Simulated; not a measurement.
Nudged elastic band run: Mg₈CuO₈, charge +1

input.yaml

```yaml
crystal:
  lattice:
    - [0.0, 4.1476, 4.1476]
    - [4.1476, 0.0, 4.1476]
    - [4.1476, 4.1476, 0.0]
  atoms:
    - { symbol: Mg, position: [0.0163913, -0.04874635, 0.01603328] }
    - { symbol: O, position: [0.25114827, 0.2470332, 0.25074677] }
    - { symbol: Mg, position: [-0.00163437, 0.00099186, 0.50017274] }
    - { symbol: O, position: [0.27203458, 0.24309767, 0.74228489] }
    - { symbol: Mg, position: [0.01645265, 0.51690913, 0.01612864] }
    - { symbol: O, position: [0.25111246, 0.75161313, 0.25073527] }
    - { symbol: Mg, position: [0.01651926, 0.51694908, 0.4500714] }
    - { symbol: O, position: [0.25110482, 0.75158989, 0.74627008] }
    - { symbol: Mg, position: [0.50052629, 0.00099521, -0.00197789] }
    - { symbol: O, position: [0.74269265, 0.24316237, 0.27152322] }
    - { symbol: Mg, position: [0.50053632, 0.00099344, 0.50016936] }
    - { symbol: O, position: [0.74265955, 0.24311131, 0.74229057] }
    - { symbol: Mg, position: [0.45061025, 0.51690235, 0.01611133] }
    - { symbol: O, position: [0.74660176, 0.75161999, 0.25073527] }
    - { symbol: Mg, position: [0.50053598, 0.49880872, 0.50018456] }
    - { symbol: O, position: [0.74258002, 0.77266183, 0.74224063] }
    - { symbol: Cu, position: [0.87500132, 0.37574255, 0.87437239] }
total_charge: 1
basis:
  ecutwfc: 420.0
kpoints:
  mp_grid: { grid: [2, 2, 2] }
hamiltonian:
  xc: pbe
  pseudopotentials: { kind: paw, paw: { folder: soft_1 } }
scf:
  occupations: { method: gaussian, width: 0.02 }
  lower_state_search: "off"
neb:
  images: 3
  f_tol: 0.05
  initial_path: idpp
  max_iterations: 57
  spring: { min: 2.0, max: 10.0 }
  final_atoms:
    - { symbol: Mg, position: [0.05050666, -0.01729917, -0.01691129] }
    - { symbol: O, position: [0.22900026, 0.25636787, 0.25681429] }
    - { symbol: Mg, position: [0.00014643, 0.00082534, 0.49914913] }
    - { symbol: O, position: [0.2496793, 0.25260739, 0.74834292] }
    - { symbol: Mg, position: [0.00015575, 0.49872766, 0.00124378] }
    - { symbol: O, position: [0.24968681, 0.7479335, 0.25298078] }
    - { symbol: Mg, position: [0.00028058, 0.4986207, 0.49904339] }
    - { symbol: O, position: [0.24963037, 0.74811893, 0.74856604] }
    - { symbol: Mg, position: [0.48402554, -0.01726953, -0.01684839] }
    - { symbol: O, position: [0.75813723, 0.25641278, 0.25683784] }
    - { symbol: Mg, position: [0.48436661, -0.01727663, 0.54878926] }
    - { symbol: O, position: [0.75812, 0.25671833, 0.72733147] }
    - { symbol: Mg, position: [0.48440523, 0.54827018, -0.01681406] }
    - { symbol: O, position: [0.75814304, 0.72676952, 0.25720602] }
    - { symbol: Mg, position: [0.5023238, 0.49861077, 0.4990534] }
    - { symbol: O, position: [0.75391881, 0.74814647, 0.74857712] }
    - { symbol: Cu, position: [0.62627228, 0.1236724, 1.12425614] }
  order_check: true
```

Run as:

```bash
$ dft run input.yaml --threads 1 --pin off --max-ram 3072MiB --backend cpu --events-out ev --progress --plain --runs-dir out
```

Output, in part (warnings, iteration lines):

```
NEB end point (image 0): max|allowed force component| = 2.150e-3 eV/Å (the criterion of neb.relax_end_points is 1.000e-2)
NEB end point (image 4): max|allowed force component| = 1.020e-2 eV/Å (the criterion of neb.relax_end_points is 1.000e-2)
NEB iter   1: max|band force component| = 1.085e1 eV/Å  barrier→ = 3.7709 eV  barrier← = 3.7708 eV  Δτ_max = 0.0826 Å  (51 SCF iters)
NEB iter   2: max|band force component| = 5.640e0 eV/Å  barrier→ = 1.9771 eV  barrier← = 1.9771 eV  Δτ_max = 0.1015 Å  (27 SCF iters)
NEB iter   3: max|band force component| = 1.328e0 eV/Å  barrier→ = 0.8793 eV  barrier← = 0.8792 eV  Δτ_max = 0.0317 Å  (27 SCF iters)
NEB iter   4: max|band force component| = 4.614e-1 eV/Å  barrier→ = 0.8295 eV  barrier← = 0.8294 eV  CI = image 2  Δτ_max = 0.0137 Å  (24 SCF iters)
NEB iter   5: max|band force component| = 2.328e-1 eV/Å  barrier→ = 0.8135 eV  barrier← = 0.8135 eV  CI = image 2  Δτ_max = 0.0103 Å  (19 SCF iters)
NEB iter   6: max|band force component| = 1.099e-1 eV/Å  barrier→ = 0.8096 eV  barrier← = 0.8096 eV  CI = image 2  Δτ_max = 0.0240 Å  (18 SCF iters)
NEB iter   7: max|band force component| = 7.793e-2 eV/Å  barrier→ = 0.8032 eV  barrier← = 0.8031 eV  CI = image 2  Δτ_max = 0.0160 Å  (21 SCF iters)
NEB iter   8: max|band force component| = 4.889e-2 eV/Å  barrier→ = 0.8011 eV  barrier← = 0.8011 eV  CI = image 2  Δτ_max = 0.0000 Å  (339 SCF iters)
```

The forces met the threshold. By the program's own check the climbing image is a first-order saddle point (lowest curvatures found: -4.15 and 0.50 eV/Å²). Limits of this set-up: coarse k mesh, charged cell in a uniform background, uncorrected.

Final band (atoms are numbered from 1 in the order of the input):

| image | path coordinate (Å) | energy (eV) | O4–Cu17 (Å) | O16–Cu17 (Å) | O2–Cu17 (Å) |
| --- | --- | --- | --- | --- | --- |
| 0 | 0.00 | 0.00 | 1.90 | 1.90 | 3.44 |
| 1 | 0.77 | 0.44 | 2.16 | 2.15 | 2.88 |
| 2 | 1.25 | 0.80 | 2.50 | 2.49 | 2.49 |
| 3 | 1.74 | 0.44 | 2.89 | 2.88 | 2.15 |
| 4 | 2.50 | 0.00 | 3.44 | 3.44 | 1.90 |

Run time: 6.2 min on 1 thread of Arm Neoverse V2 (shared host), peak memory 0.61 GiB.
